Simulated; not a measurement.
# KI: two normal modes frozen in, part 3 of 3

Aim: map the energy of KI (Fm-3m, No. 225; 2 atoms in the cell) over two coordinates, and find its wells, ridges and stiffness.

DFT LDA, scalar-relativistic, plane waves, PAW. The steps go on from the part before.

### 17 Outcome

This closing draws on all 3 parts. Changes of volume or cell count from the first structure of part 1.

| quantity | value |
| --- | --- |
| relaxed cell (conventional) | a = 6.822 Å, b = 6.822 Å, c = 6.822 Å, α = 90.00°, β = 90.00°, γ = 90.00° |
| space group (0.01 Å) | Fm-3m (No. 225) |
| volume | 39.68 Å³/atom |
| formation energy (elements from runs with the same settings, not shown) | -1.49 eV/atom |
| lowest point | (0.000 Å, 0.000 Å), 0.000 eV |
| highest computed point | (−0.494 Å, −0.494 Å), 0.730 eV above the lowest |
| modes | 6 from 0 to 114 cm⁻¹ |
| largest force on an atom (eV/Å) | 0.00 at (0.000 Å, 0.000 Å) to 2.18 at (−0.494 Å, 0.000 Å); 0.00 at the lowest point |
| time for all points | 4.3 min on 1 thread, shared host |

**Reading.** The relaxed volume is 9.4 % smaller than at the start. LDA usually gives cells that are too small. No mode of this cell is imaginary beyond 10 cm⁻¹; other wave vectors were not probed. The lowest computed point is at (0.000 Å, 0.000 Å), which is the relaxed high-symmetry cell itself. The grid shows no other well, apart from its symmetry copies. The highest computed point, (−0.494 Å, −0.494 Å), lies 0.730 eV above the lowest. Round the minimum the two coordinates are nearly uncoupled. Spin-orbit coupling is left out, which matters for the bands of I.

Hardware used for the timed run behind this: one thread of Arm Neoverse N1. The machine was shared, and the program was a development build.
